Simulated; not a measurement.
# TlIn: single points about a listed cell

A set of self-consistent runs on TlIn under further strains and shifts, swapped elements, to map its energy surface near the listed cell.

Computed with an electronic-structure code (DFT PBEsol, scalar-relativistic, plane waves, PAW, unless a step's input says otherwise).

1 further run of the same task is left out (it didn't finish).

## (1) The structure to begin with

Symmetry: R-3m, No. 166, trigonal system. Conventional cell: a = 3.413 Å, b = 3.413 Å, c = 16.726 Å, α = 90.00°, β = 90.00°, γ = 120.00°. Tl (site symmetry -3m) has 6 Tl at 3.41 Å and 6 In at 3.41 Å as nearest neighbours. In (site symmetry -3m) has 6 In at 3.41 Å and 6 Tl at 3.41 Å as nearest neighbours.

Coordinates:

```
Tl In
1.0
     1.70640    0.98519    5.57543
    -1.70640    0.98519    5.57543
     0.00000   -1.97038    5.57543
Tl In
1 1
Direct
  0.50000 0.50000 0.50000
  0.00000 0.00000 0.00000
```

The structure comes from the Materials Project (structure only).

## (2) Substitution of an element, cell strained: Tl → Al, first probe

Against the listed cell: Al takes all sites of Tl, and lengths are scaled by 0.950 as a first guess of the size; strain xx, yy, zz, yz, xz, xy = -3.8, -3.8, -2.3, +0.0, +0.0, +0.0 %.

input.yaml reads:

```yaml
crystal:
  lattice:
    - [1.5594479785, 0.9003477102, 5.1747299081]
    - [-1.5594479785, 0.9003477102, 5.1747299081]
    - [0.0, -1.8006954204, 5.1747299081]
  atoms:
    - { symbol: Al, position: [0.5, 0.5, 0.5] }
    - { symbol: In, position: [0.0, 0.0, 0.0] }
basis:
  ecutwfc: 420
kpoints:
  mp_grid: { grid: [6, 6, 6] }
hamiltonian:
  xc: pbesol
scf:
  occupations: { method: gaussian, width: 0.1 }
output:
  forces: true
  stress: true
  eigenvalues: true
```

Started as:

```console
dft run input.yaml --threads 1 --pin off --max-ram 1331MiB --backend cpu --events-out ev --progress --plain --runs-dir out
```

Log, cut to the lines that bear on the results:

```text
[...]
SCF converged after 6 iterations
Free energy (F): -6049.677361 eV
[...]
E sigma→0 (E₀):  -6049.675686 eV
Entropy (-TS):   -0.003351 eV (-1.676 meV/atom)
Fermi energy:    8.979333 eV
[...]
--- Forces (eV/Å), atoms counted from 1 ---
  atom   1  Al    -0.00000000     0.00000000     0.00000000
  atom   2  In     0.00000000     0.00000000     0.00000000
[...]
--- Stress (GPa, compression-positive) ---
       -1.577449       0.000000       0.000000
        0.000000      -1.577449      -0.000000
       -0.000000      -0.000000      -1.841570
  P = ⅓ Tr σ = -1.6655 GPa (-16.655 kbar)
--- Band table (eV; the first three rows and the last of 32) ---
  k-point 0: bands = ["-5.7101", "-5.5968", "-5.5968", "-5.2812", "-5.2812", "-1.1003", "4.7103", "5.1208", "18.2481", "18.2481", "20.0782", "20.0782"]
[...]
```

Wall time 2.8 s (1 thread of an x86-64 CPU, shared host); peak memory 0.32 GiB.

## (3) One element swapped, cell strained: Tl → Al

input.yaml, as its differences from that of step 2:

```diff
@@ -11,3 +11,3 @@
 kpoints:
-  mp_grid: { grid: [6, 6, 6] }
+  mp_grid: { grid: [15, 15, 15] }
 hamiltonian:
@@ -20 +20,2 @@
   eigenvalues: true
+  populations: true
```

Started as:

```console
dft run input.yaml --threads 1 --pin off --max-ram 1331MiB --backend cpu --events-out ev --progress --plain --runs-dir out
```

Log, cut to the lines that bear on the results:

```text
Warning: RAYON_NUM_THREADS=1 ignored (pool sized by the plan → 1); use --threads N
[...]
Pseudopotentials: kind: paw
Pseudopotential: Al, paw, valence charge 3, recommended cutoff 420 eV (normal), Al.paw
Pseudopotential: In, paw, valence charge 13, recommended cutoff 420 eV (normal), In.paw
Functional definition: PBEsol
[...]
Crystal: 2 atoms, lattice volume = 43.593 Å³
Basis set: ecut = 420 eV, 833 PW (Γ), FFT grids on a1−a3, a2−a3, a3, exchange–correlation on 48×48×80 points (8 copies of the dense FFT grid, shifted against one another)
Bands: 12, of which v1, the nominal top of the filled ones, is band 8 counted from 1 (7 counted from 0)
Symmetry: 12 space group operations
Space group: R-3m (ITA 166), of the structure as read, at distance tolerance 3.5e-5 Å
k-points: 344 of 3375
[...]
SCF converged after 6 iterations
Free energy (F): -6049.617527 eV
[...]
E sigma→0 (E₀):  -6049.615661 eV
Entropy (-TS):   -0.003732 eV (-1.866 meV/atom)
Fermi energy:    9.114434 eV
[...]
--- Forces (eV/Å), atoms counted from 1 ---
  atom   1  Al    -0.00000000     0.00000000     0.00000000
  atom   2  In     0.00000000    -0.00000000     0.00000000
[...]
--- Stress (GPa, compression-positive) ---
       -1.051179       0.000000      -0.000000
        0.000000      -1.051179      -0.000000
        0.000000      -0.000000      -2.106974
  P = ⅓ Tr σ = -1.4031 GPa (-14.031 kbar)
--- Band table (eV; the first three rows and the last of 344) ---
  k-point 0: bands = ["-5.7157", "-5.6093", "-5.6093", "-5.2874", "-5.2874", "-1.1020", "4.7117", "5.1227", "18.2543", "18.2543", "20.0850", "20.0877"]
[...]
--- Löwdin populations: 2 sites ---
  site symbol       q [e]
     0     Al      2.9157
     1     In     13.0259
  spilling = 0.003648 (of n_electrons = 16.000000)
```

It took 25 s on 1 thread of an x86-64 CPU, shared host; peak memory 0.46 GiB.

Per atom:

```
atom  Löwdin electrons
 Al1              2.92
 In2             13.03
```

## (4) A run with other settings

input.yaml, as its differences from that of step 3:

```diff
@@ -16,6 +16,6 @@
   occupations: { method: gaussian, width: 0.1 }
+  max_iter: 2
 output:
   forces: true
+  eigenvalues: true
   stress: true
-  eigenvalues: true
-  populations: true
```

Started as:

```console
dft run input.yaml --threads 1 --pin off --max-ram 1331MiB --backend cpu --events-out ev --progress --plain --runs-dir out
```

Log:

```text
Warning: RAYON_NUM_THREADS=1 ignored (pool sized by the plan → 1); use --threads N
basis.fft_grid_basis auto: the FFT boxes are laid along the combinations [[1, 0, -1], [0, 1, -1], [0, 0, 1]] of the cell's own vectors, 3.119, 3.119 and 5.479 Å long. The dense box has 24×24×40 points. Along the cell's own vectors, as sized, it would have 40×40×40, 2.78 times as many. Of the 12 symmetry operations that the crystal satisfies within crystal.symmetry.tolerance (time reversal apart; of a slab, those that keep its plane) the dense box along the cell's own vectors carries 12, and the one as laid loses 8 of those. basis.fft_grid_basis: typed keeps the cell's own vectors: state it where this run's energies or levels are differenced outside the engine with another run's, or held beside a run that keeps those vectors.
Engine: dft, x86_64-unknown-linux-gnu
[... 4 set-up lines as earlier in the session ...]
  exchange = pbesol_x
  correlation = pbesol_c
Crystal: 2 atoms, lattice volume = 43.593 Å³
Basis set: ecut = 420 eV, 833 PW (Γ), FFT grids on a1−a3, a2−a3, a3, exchange–correlation on 48×48×80 points (8 copies of the dense FFT grid, shifted against one another)
Bands: 12, of which v1, the nominal top of the filled ones, is band 8 counted from 1 (7 counted from 0)
[... 2 set-up lines as earlier in the session ...]
k-points: 344 of 3375
Non-local potential: Al, projectors of the file, l = 0: 2, l = 1: 2, l = 2: 1
Non-local potential: In, projectors of the file, l = 0: 2, l = 1: 2, l = 2: 2, l = 3: 2
PAW form: soft (Blöchl's): semilocal exchange-correlation on the pseudo side does not see the compensation charge
PAW frozen core: Al, regenerated for the run's functional, and the local potential with it (the file was generated under x = pbe(κ = 0.804, μ = 0.2195149727645171), c = pbe(β = 0.06672455060314922))
PAW frozen core: In, regenerated for the run's functional, and the local potential with it (the file was generated under x = pbe(κ = 0.804, μ = 0.2195149727645171), c = pbe(β = 0.06672455060314922))
PAW one-centre angular grid: Al, 110 points (default); XC on 64 Gauss nodes
PAW one-centre angular grid: In, 590 points (default); XC on 64 Gauss nodes
Initial density: superposition of atomic densities (neutral atoms: chi_scale 0, normalization atom), corrected by the library's trained network
Initial wavefunctions: pseudopotential atomic-orbital guess
Functional: x = pbesol(κ = 0.804, μ = 0.12345679012345678), c = pbesol(β = 0.046)
SCF iter   1: F=—  HF=-6049.621532 eV  |F-HF|=—  |Δ(HF+E_count)|=         —  Δρ=3.50e-3  dr2=1.25e-2  ethr=1.77e-3  ⟨swp⟩=4.0  Hψ=48489  notcnv=0
preconditioner: auto → none  [metal: Δε(μ)=0.020 eV  Ē_g=14.632 eV  σ=0.100 eV  W_gap=0.11  n_scr=2 (ndim 8)  ℏωp=22.5 eV  f_vac=0.000  D(μ)=0.76/eV (n_scr^D=2)  sad-step TF]
SCF iter   2: F=—  HF=-6049.618947 eV  |F-HF|=—  |Δ(HF+E_count)|=   2.58e-3  Δρ=1.76e-3  dr2=4.92e-3  ethr=7.81e-5  ⟨swp⟩=3.1  Hψ=24148  notcnv=0
Error: did not converge after 2 iterations: dr2 = 4.92e-3 (threshold 1.00e-7), under the density mixer `msr1`, which `scf.mixing.algorithm: auto` chose by the deck's other keys (type `scf.mixing.algorithm: msr1` to keep it); raise `scf.max_iter`, which need not help a stalled SCF, or adjust the mixing (`scf.mixing`) or, under a smearing, its width (`scf.occupations.width`, in either direction: another width is another result); this SCF holds its density and magnetisation to the symmetry operations that it keeps, and cannot end on a state that breaks one of them: if the state sought breaks one, re-run with `crystal.symmetry.detect: false`, without `crystal.symmetry.time_reversal: true`, on a non-collinear deck whose state breaks time reversal, with `crystal.symmetry.time_reversal: false` beside it (there exact exchange or a DFT+U term alone can polarise the run; a magnetic state wants starting moments), where the deck allows it (that run may end on another state, and need not converge either); this run sums exchange and correlation on more points than the dense box has (`basis.xc_grid`), where a deck that converges on the dense box may not converge: try another level (where the key is left out runs that use forces, runs that use the stress, dielectric runs by a finite field, finite-displacement phonons, runs of phonons.displacement_patterns under a GGA or a meta-GGA, phonons by method: dfpt, dielectric runs by the response, runs on support functions, runs on PAW files under a meta-GGA or a hybrid on one, runs at kind: all_electron or under a hybrid on a GGA, runs under a text's formulas of a gradient, and runs on PAW files that evaluate rPW86 or Becke's exchange or LYP's correlation can take a finer level, which can go by the root key accuracy; a number is taken as typed), or, where it is served, `1`, the dense box, on which forces and the stress change with where the atoms sit on the grid; a lower level also moves a field's Born charges, by the response (dielectric, § Limitations, in the input reference) or by a finite field; under a meta-GGA, try another mixer (`scf.mixing.algorithm: anderson` or `broyden`); mind that the stability of the state on which such a run converges can go unchecked at the default of `scf.lower_state_search`; see `basis.xc_grid`, Limitations — the other mixer that `auto` picks from is left to try (`scf.mixing.algorithm: broyden`); it can need more iterations, either can converge an SCF that the other leaves open, and the two can end on different states; the input reference at `scf.mixing.algorithm` says more, and from which start to try it
```

It took 13 s on 1 thread of an x86-64 CPU, shared host; peak memory 0.44 GiB.

Convergence of the two runs. The quantity is the density residual dr2, in eV.

```
cycle  this run   step 3
    1    0.0125   0.0121
    2   0.00492  0.00497
    3         -   2.7e-4
    4         -   6.4e-5
    5         -   1.6e-6
    6         -   2.2e-8
```

## (5) Why it ended so

No self-consistency after 2 cycles. The density residual dr2 fell from 0.0125 to 0.00492 eV (threshold 1.0e-7) and was still falling. Its last energy is not a result.

Look at the input: scf.max_iter is 2. The limit on iterations ended the loop before it was done.

Fix: delete scf.max_iter (the default then holds).

## (6) Substitution of an element, cell strained: In → Sc, first probe

Against the listed cell: Sc takes all sites of In, and lengths are scaled by 1.059 as a first guess of the size; strain xx, yy, zz, yz, xz, xy = +1.7, +1.7, +1.7, +0.0, +0.0, +0.0 %.

input.yaml reads:

```yaml
crystal:
  lattice:
    - [1.836500919, 1.0603042999, 6.0005293229]
    - [-1.836500919, 1.0603042999, 6.0005293229]
    - [0.0, -2.1206085999, 6.0005293229]
  atoms:
    - { symbol: Tl, position: [0.5, 0.5, 0.5] }
    - { symbol: Sc, position: [0.0, 0.0, 0.0] }
basis:
  ecutwfc: 420
kpoints:
  mp_grid: { grid: [6, 6, 6] }
hamiltonian:
  xc: pbesol
scf:
  occupations: { method: gaussian, width: 0.1 }
output:
  forces: true
  stress: true
  eigenvalues: true
```

Started as:

```console
dft run input.yaml --threads 1 --pin off --max-ram 1331MiB --backend cpu --events-out ev --progress --plain --runs-dir out
```

Log, cut to the lines that bear on the results:

```text
Warning: RAYON_NUM_THREADS=1 ignored (pool sized by the plan → 1); use --threads N
[...]
[... 1 set-up line as earlier in the session ...]
Pseudopotential: Tl, paw, valence charge 13, recommended cutoff 420 eV (normal), Tl.paw
Pseudopotential: Sc, paw, valence charge 11, recommended cutoff 420 eV (normal), Sc.paw
[... 1 set-up line as earlier in the session ...]
[...]
Crystal: 2 atoms, lattice volume = 70.107 Å³
Basis set: ecut = 420 eV, 1401 PW (Γ), FFT grids on a1−a3, a2−a3, a3, exchange–correlation on 50×50×90 points (8 copies of the dense FFT grid, shifted against one another)
Bands: 16, of which v1, the nominal top of the filled ones, is band 12 counted from 1 (11 counted from 0)
[... 1 set-up line as earlier in the session ...]
Space group: R-3m (ITA 166), of the structure as read, at distance tolerance 4.1e-5 Å
k-points: 32 of 216
[...]
SCF iter   1: F=—  HF=-13406.391860 eV  |F-HF|=—  |Δ(HF+E_count)|=         —  Δρ=5.36e-3  dr2=4.94e-2  ethr=1.77e-3  ⟨swp⟩=4.4  Hψ=2199  notcnv=0
[...]
SCF iter   7: F=-13406.384513 eV  HF=-13406.384513 eV  |F-HF|=2.88e-9  |Δ(HF+E_count)|=   5.59e-9  Δρ=2.31e-6  dr2=5.33e-9  ethr=4.17e-10  ⟨swp⟩=4.4  Hψ=1881  notcnv=0
[...]
SCF converged after 7 iterations
Free energy (F): -13406.384513 eV
[...]
E sigma→0 (E₀):  -13406.376991 eV
Entropy (-TS):   -0.015044 eV (-7.522 meV/atom)
Fermi energy:    6.728860 eV
[...]
--- Forces (eV/Å), atoms counted from 1 ---
  atom   1  Tl    -0.00000000     0.00000000    -0.00000000
  atom   2  Sc     0.00000000     0.00000000    -0.00000000
[...]
--- Stress (GPa, compression-positive) ---
       -8.526832       0.000000       0.000000
        0.000000      -8.526832       0.000000
        0.000000       0.000000     -12.057661
  P = ⅓ Tr σ = -9.7038 GPa (-97.038 kbar)
--- Band table (eV; the first three rows and the last of 32) ---
  k-point 0: bands = ["-43.7916", "-22.5233", "-22.3726", "-22.3726", "-4.4270", "-4.4126", "-4.4126", "-4.2126", "-4.2126", "-0.9870", "4.7476", "5.4233", "7.6764", "7.6764", "8.3706", "8.3706"]
[...]
```

Wall time 4.1 s (1 thread of an x86-64 CPU, shared host); peak memory 0.37 GiB.

## (7) Substitution of an element, cell strained: In → Sc

input.yaml, as its differences from that of step 6:

```diff
@@ -11,3 +11,3 @@
 kpoints:
-  mp_grid: { grid: [6, 6, 6] }
+  mp_grid: { grid: [15, 15, 15] }
 hamiltonian:
```

Started as:

```console
dft run input.yaml --threads 1 --pin off --max-ram 1331MiB --backend cpu --events-out ev --progress --plain --runs-dir out
```

Log, cut to the lines that bear on the results:

```text
Warning: RAYON_NUM_THREADS=1 ignored (pool sized by the plan → 1); use --threads N
[...]
[... 4 set-up lines as earlier in the session ...]
[...]
Crystal: 2 atoms, lattice volume = 70.107 Å³
Basis set: ecut = 420 eV, 1401 PW (Γ), FFT grids on a1−a3, a2−a3, a3, exchange–correlation on 50×50×90 points (8 copies of the dense FFT grid, shifted against one another)
Bands: 16, of which v1, the nominal top of the filled ones, is band 12 counted from 1 (11 counted from 0)
[... 2 set-up lines as earlier in the session ...]
k-points: 344 of 3375
[...]
SCF iter   1: F=—  HF=-13406.369999 eV  |F-HF|=—  |Δ(HF+E_count)|=         —  Δρ=4.83e-3  dr2=3.59e-2  ethr=1.77e-3  ⟨swp⟩=4.2  Hψ=23677  notcnv=0
[...]
SCF iter   7: F=-13406.364807 eV  HF=-13406.364807 eV  |F-HF|=9.77e-10  |Δ(HF+E_count)|=   2.96e-9  Δρ=1.69e-6  dr2=2.26e-9  ethr=4.17e-10  ⟨swp⟩=3.7  Hψ=18168  notcnv=0
[...]
SCF converged after 7 iterations
Free energy (F): -13406.364807 eV
[...]
E sigma→0 (E₀):  -13406.356390 eV
Entropy (-TS):   -0.016833 eV (-8.417 meV/atom)
Fermi energy:    6.750033 eV
[...]
--- Forces (eV/Å), atoms counted from 1 ---
  atom   1  Tl     0.00000000     0.00000000    -0.00000000
  atom   2  Sc     0.00000000    -0.00000000    -0.00000000
[...]
--- Stress (GPa, compression-positive) ---
       -8.475956       0.000000       0.000000
        0.000000      -8.475956       0.000000
       -0.000000       0.000000     -11.886159
  P = ⅓ Tr σ = -9.6127 GPa (-96.127 kbar)
--- Band table (eV; the first three rows and the last of 344) ---
  k-point 0: bands = ["-43.7704", "-22.5092", "-22.3486", "-22.3486", "-4.4368", "-4.4272", "-4.4272", "-4.2231", "-4.2231", "-0.9960", "4.7616", "5.4220", "7.6991", "7.6991", "8.3869", "8.3869"]
[...]
```

It took 33 s on 1 thread of an x86-64 CPU, shared host; peak memory 0.61 GiB.

(Continued in part 2 of 2.)
